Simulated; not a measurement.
# In2Pt: stress in a strained cell, part 2 of 2

In2Pt is deformed so: zz strain of -2 %. What stress and forces result, by LAPW, PAW and all-electron datasets made for the crystal?

DFT PBEsol; a database cell (COD). «Crystal datasets» are all-electron PAW datasets made for this crystal. The steps go on from the part before.

### Step 5. All-electron PAW on datasets made for the crystal

The input, input.yaml:

```yaml
crystal:
  lattice:
    - [0.0, 3.182, 3.11836]
    - [3.182, 0.0, 3.11836]
    - [3.182, 3.182, 0.0]
  atoms:
    - { symbol: In, position: [0.25, 0.25, 0.25] }
    - { symbol: In, position: [0.75, 0.75, 0.75] }
    - { symbol: Pt, position: [0.0, 0.0, 0.0] }
kpoints:
  mp_grid: { grid: [11, 11, 11] }
scf:
  occupations: { method: fermi_dirac, width: 0.08 }
hamiltonian:
  xc: pbesol
  pseudopotentials: { kind: all_electron, datasets: crystal }
output:
  forces: true
  stress: true
  eigenvalues: true
  efg: { contact_densities: true }
```

Started as:

```console
> dft run input.yaml --threads 1 --pin off --max-ram 4096MiB --backend cpu --events-out ev --progress --plain --runs-dir out
```

Log:

```text
hamiltonian.pseudopotentials.datasets: crystal makes datasets for this crystal and solves the spheres of its atoms anew in each pass: cutoff 260.0 eV, the density's 1040.0 eV; for an error of 0.50 meV an atom under PBE, 1.5 meV for the cell; an energy difference from a run of another recipe may be off by several times the error for the cell, under r2SCAN by more, where some 0.1 meV an atom stays at smaller errors; In in spheres of 1.365 Å, 13 of its electrons in bands, 8 on its site; Pt in spheres of 1.365 Å, 10 of its electrons in bands, 8 on its site; only band paths and densities of states list, in semicore columns, the levels of the semicore shells that are solved separately: 4s of In, 4p of In, 5s of Pt, 5p of Pt
In, Pt: output.efg is read without spin–orbit coupling, which moves field gradients at and beside such atoms by some per cent and up to a factor of two; PAW files take it under magnetization.noncollinear and magnetization.spin_orbit
Engine: dft
Pseudopotentials: kind: all_electron
Pseudopotential: In, paw, valence charge 21, recommended cutoff 260 eV (normal), Koelling and Harmon's equation, gaussian nucleus
Pseudopotential: Pt, paw, valence charge 18, recommended cutoff 260 eV (normal), Koelling and Harmon's equation, gaussian nucleus
Functional definition: PBEsol
  exchange = pbesol_x
  correlation = pbesol_c
Crystal: 3 atoms, lattice volume = 63.148 Å³
Basis set: ecut = 260 eV, 601 PW (Γ), exchange–correlation on 48×48×48 points (8 copies of the dense FFT grid, shifted against one another)
Bands: 22, of which v1, the nominal top of the filled ones, is band 18 counted from 1 (17 counted from 0)
Symmetry: 16 space group operations
Space group: I4/mmm (ITA 139), of the structure as read, at distance tolerance 4.0e-5 Å
k-points: 126 of 1331
Non-local potential: In, projectors of the file, l = 0: 1, l = 1: 1, l = 2: 2
Non-local potential: Pt, projectors of the file, l = 0: 1, l = 1: 1, l = 2: 2
PAW form: soft (Blöchl's): semilocal exchange-correlation on the pseudo side does not see the compensation charge
PAW one-centre angular grid: In, 590 points (default); XC on its mesh's 1865 points in the sphere
PAW one-centre angular grid: Pt, 590 points (default); XC on its mesh's 1813 points in the sphere
Initial density: superposition of atomic densities (neutral atoms: chi_scale 0, normalization atom)
Initial wavefunctions: pseudopotential atomic-orbital guess
Functional: x = pbesol(κ = 0.804, μ = 0.12345679012345678), c = pbesol(β = 0.046)
iter 1 solved again at ethr=4.94e-3 eV; its pass at ethr=1.00e-1 eV (dr2=1.78e0 eV) is discarded
SCF iter   1: F=—  HF=-820767.084876 eV  |F-HF|=—  |Δ(HF+E_count)|=         —  Δρ=5.46e-2  dr2=1.73e0  ethr=4.94e-3  ⟨swp⟩=2.9  Hψ=13422  notcnv=0
preconditioner: auto → Kerker (q_TF=auto, 2.484 Å⁻¹)  [metal: Δε(μ)=0.023 eV  Ē_g=13.098 eV  σ=0.080 eV  W_gap=0.07  n_scr=14 (ndim 8)  ℏωp=28.0 eV  f_vac=0.000  D(μ)=1.26/eV (n_scr^D=8)]
SCF iter   2: F=—  HF=-820766.888406 eV  |F-HF|=—  |Δ(HF+E_count)|=   1.96e-1  Δρ=3.13e-2  dr2=5.70e-1  ethr=4.82e-3  ⟨swp⟩=2.0  Hψ=5544  notcnv=0
SCF iter   3: F=—  HF=-820766.702043 eV  |F-HF|=—  |Δ(HF+E_count)|=   1.86e-1  Δρ=9.52e-3  dr2=1.04e-1  ethr=1.58e-3  ⟨swp⟩=3.1  Hψ=6369  notcnv=0  defer=2
iter 4 solved again at ethr=1.54e-5 eV; its pass at ethr=2.90e-4 eV (dr2=5.56e-3 eV) is discarded
SCF iter   4: F=—  HF=-820766.708272 eV  |F-HF|=—  |Δ(HF+E_count)|=   6.23e-3  Δρ=2.60e-3  dr2=5.43e-3  ethr=1.54e-5  ⟨swp⟩=2.0  Hψ=12118  notcnv=0
SCF iter   5: F=—  HF=-820766.704670 eV  |F-HF|=—  |Δ(HF+E_count)|=   3.60e-3  Δρ=1.91e-3  dr2=2.61e-3  ethr=1.51e-5  ⟨swp⟩=3.0  Hψ=6862  notcnv=0
SCF iter   6: F=—  HF=-820766.707914 eV  |F-HF|=—  |Δ(HF+E_count)|=   3.24e-3  Δρ=8.71e-4  dr2=5.42e-4  ethr=7.25e-6  ⟨swp⟩=3.0  Hψ=7312  notcnv=0
SCF iter   7: F=—  HF=-820766.707907 eV  |F-HF|=—  |Δ(HF+E_count)|=   6.21e-6  Δρ=5.03e-4  dr2=2.12e-4  ethr=1.51e-6  ⟨swp⟩=2.1  Hψ=5088  notcnv=0
SCF iter   8: F=—  HF=-820766.707916 eV  |F-HF|=—  |Δ(HF+E_count)|=   8.11e-6  Δρ=1.53e-4  dr2=2.94e-5  ethr=5.88e-7  ⟨swp⟩=3.0  Hψ=5975  notcnv=0
SCF iter   9: F=—  HF=-820766.707918 eV  |F-HF|=—  |Δ(HF+E_count)|=   2.63e-6  Δρ=6.49e-5  dr2=3.58e-6  ethr=8.15e-8  ⟨swp⟩=3.0  Hψ=6343  notcnv=0
SCF iter  10: F=—  HF=-820766.707918 eV  |F-HF|=—  |Δ(HF+E_count)|=   1.09e-7  Δρ=1.04e-5  dr2=1.04e-7  ethr=9.93e-9  ⟨swp⟩=3.0  Hψ=5746  notcnv=0
SCF iter  11: F=-820766.707918 eV  HF=-820766.707918 eV  |F-HF|=1.16e-10  |Δ(HF+E_count)|=   7.23e-8  Δρ=3.55e-6  dr2=9.04e-9  ethr=2.88e-10  ⟨swp⟩=3.0  Hψ=5931  notcnv=0
SCF 1 converged in 11 iterations: F = -820766.707914 eV  dr2 = 9.04e-9
  Residual-converged pass: ⟨swp⟩=3.0  Hψ=6437  notcnv=0  max |occ|·‖R‖ = 6.2e-6 eV (tolerance 6.5e-6 eV)  dr2=8.92e-9  dr2_onsite=4.88e-9  max |Δocc| = 5.9e-10
SCF converged after 11 iterations
Free energy (F): -820766.707914 eV
Harris-Foulkes:  -820766.707914 eV  (|F-HF|=1.16e-10)
Internal energy: -820766.682318 eV  (E = F + TS)
E sigma→0 (E₀):  -820766.695116 eV
Entropy (-TS):   -0.025596 eV (-8.532 meV/atom)
Past the cutoff: the bands carry plane waves up to 1.75 times it, of which those up to 1.5 times it add -0.000468 eV an atom, each by itself; the spheres take 0.000593 eV an atom off the energy for waves past 1.75 times it
By the cutoff:   a pressure is off by up to 0.010 GPa (1.2 times the spheres' own share and the shells' term, over an atom's volume, and 0.004 GPa: a bound that held against runs at twice the plane waves)
Past the cutoffs: a stress includes 0.0016 GPa for waves and charges beyond them, in addition to the slope of what the spheres take
In the spheres:  the bands' charges fall short by 1.5e-6 e at most (sound up to 1e-3), those of shells solved beside the bands by 5.7e-7 e (sound up to 5e-4)
Fermi energy:    17.849742 eV
--- Per-component energies (eV) ---
  The terms above E_closure are by the made datasets' own strengths, without shells solved beside the bands.
--- Forces (eV/Å), atoms counted from 1 ---
  atom   1  In     0.00000000     0.00000000    -0.00000000
  atom   2  In    -0.00000000     0.00000000     0.00000000
  atom   3  Pt     0.00000000     0.00000000     0.00000000
  max |Σ_I F_I| component: 4.10e-29 eV/Å
--- Stress (GPa, compression-positive) ---
        2.449709      -0.000000      -0.000000
       -0.000000       2.449709       0.000000
        0.000000       0.000000       3.683581
  P = ⅓ Tr σ = 2.8610 GPa (28.610 kbar)
  It holds what live shells' own plane waves past their cutoff add
--- PAW observables at the nuclei: V_zz in 10²¹ V/m², potentials from the cell's mean, atoms counted from 1 ---
  atom   1  In V_zz =    -0.134849   η = 0.0000   by run symmetry: allowed
            electrostatic potential = -7942.873110 V   contact ρ = 1131287.751993 e/Å³
  atom   2  In V_zz =    -0.134849   η = 0.0000   by run symmetry: allowed
            electrostatic potential = -7942.873110 V   contact ρ = 1131287.751993 e/Å³
  atom   3  Pt V_zz =    +0.416014   η = 0.0000   by run symmetry: allowed
            electrostatic potential = -16115.508968 V   contact ρ = 12062330.270869 e/Å³
--- Band table (eV; the first three rows and the last of 126) ---
  k-point 0: bands = ["3.1065", "3.1467", "3.3200", "3.3200", "3.3458", "3.6655", "3.6823", "3.6823", "3.9159", "3.9410", "7.7272", "13.5059", "13.5298", "13.5298", "14.9295", "14.9734", "19.0153", "22.2198", "22.4867", "22.4867"]
  k-point 1: bands = ["3.1225", "3.1619", "3.3213", "3.3276", "3.3501", "3.6608", "3.6757", "3.6788", "3.8990", "3.9223", "7.8351", "13.3860", "13.5606", "13.5724", "14.9073", "14.9507", "19.0260", "20.8403", "21.7262", "21.7322"]
  k-point 2: bands = ["3.1694", "3.2061", "3.3259", "3.3498", "3.3670", "3.6445", "3.6560", "3.6655", "3.8506", "3.8684", "8.1548", "13.0441", "13.6801", "13.6840", "14.8595", "14.8999", "18.2330", "20.1940", "20.9350", "20.9823"]
  k-point 125: bands = ["3.2321", "3.2343", "3.3211", "3.5136", "3.5190", "3.5240", "3.5254", "3.5999", "3.7035", "3.8860", "11.9412", "12.1184", "12.2380", "14.7150", "14.7935", "14.8250", "15.0489", "16.1225", "16.3359", "19.6563"]
```

Wall time 26 s (1 thread of Intel Xeon 6975P-C (Granite Rapids), shared host); peak memory 1 GiB.

In short: pressure 2.86 GPa; no gap; Vzz In1 -0.13 (η = 0.00), Pt3 0.42 (η = 0.00) (10²¹ V/m²).

### Step 6. Side by side

Stress (GPa, compression positive):

```csv
method,xx,yy,zz,yz,xz,xy
LAPW,2.45,2.45,3.69,0.00,0.00,0.00
PAW,2.44,2.44,3.67,0.00,0.00,0.00
crystal datasets,2.45,2.45,3.68,0.00,0.00,0.00
```

| method | pressure (GPa) | Vzz In1 (10²¹ V/m²) | Vzz Pt3 (10²¹ V/m²) | SCF cycles, by the record's count |
| --- | --- | --- | --- | --- |
| LAPW | 2.86 | – | – | 8 |
| PAW | 2.85 | -0.15 | 0.40 | 6 |
| crystal datasets | 2.86 | -0.13 | 0.42 | 11 |

### Step 7. Results

What follows sums up all 2 parts.

```
                                 quantity                                           value
                                 pressure  LAPW 2.86, PAW 2.85, crystal datasets 2.86 GPa
largest shear or deviatoric stress (LAPW)                                        0.82 GPa
```

**Reading.** The largest part of the stress beyond the pressure is 0.82 GPa in size, in the zz component; the atoms are carried along and not relaxed. No run of the undeformed cell stands beside it, so pressure and stress hold what the given cell had before the change, as far as its symmetry allows. PAW: stress within 0.02 GPa of LAPW. Crystal datasets: stress within 0.01 GPa of LAPW. Spin-orbit coupling is left out, though the cell holds Pt; in elements this heavy it can shift bands and gaps by tenths of an eV.
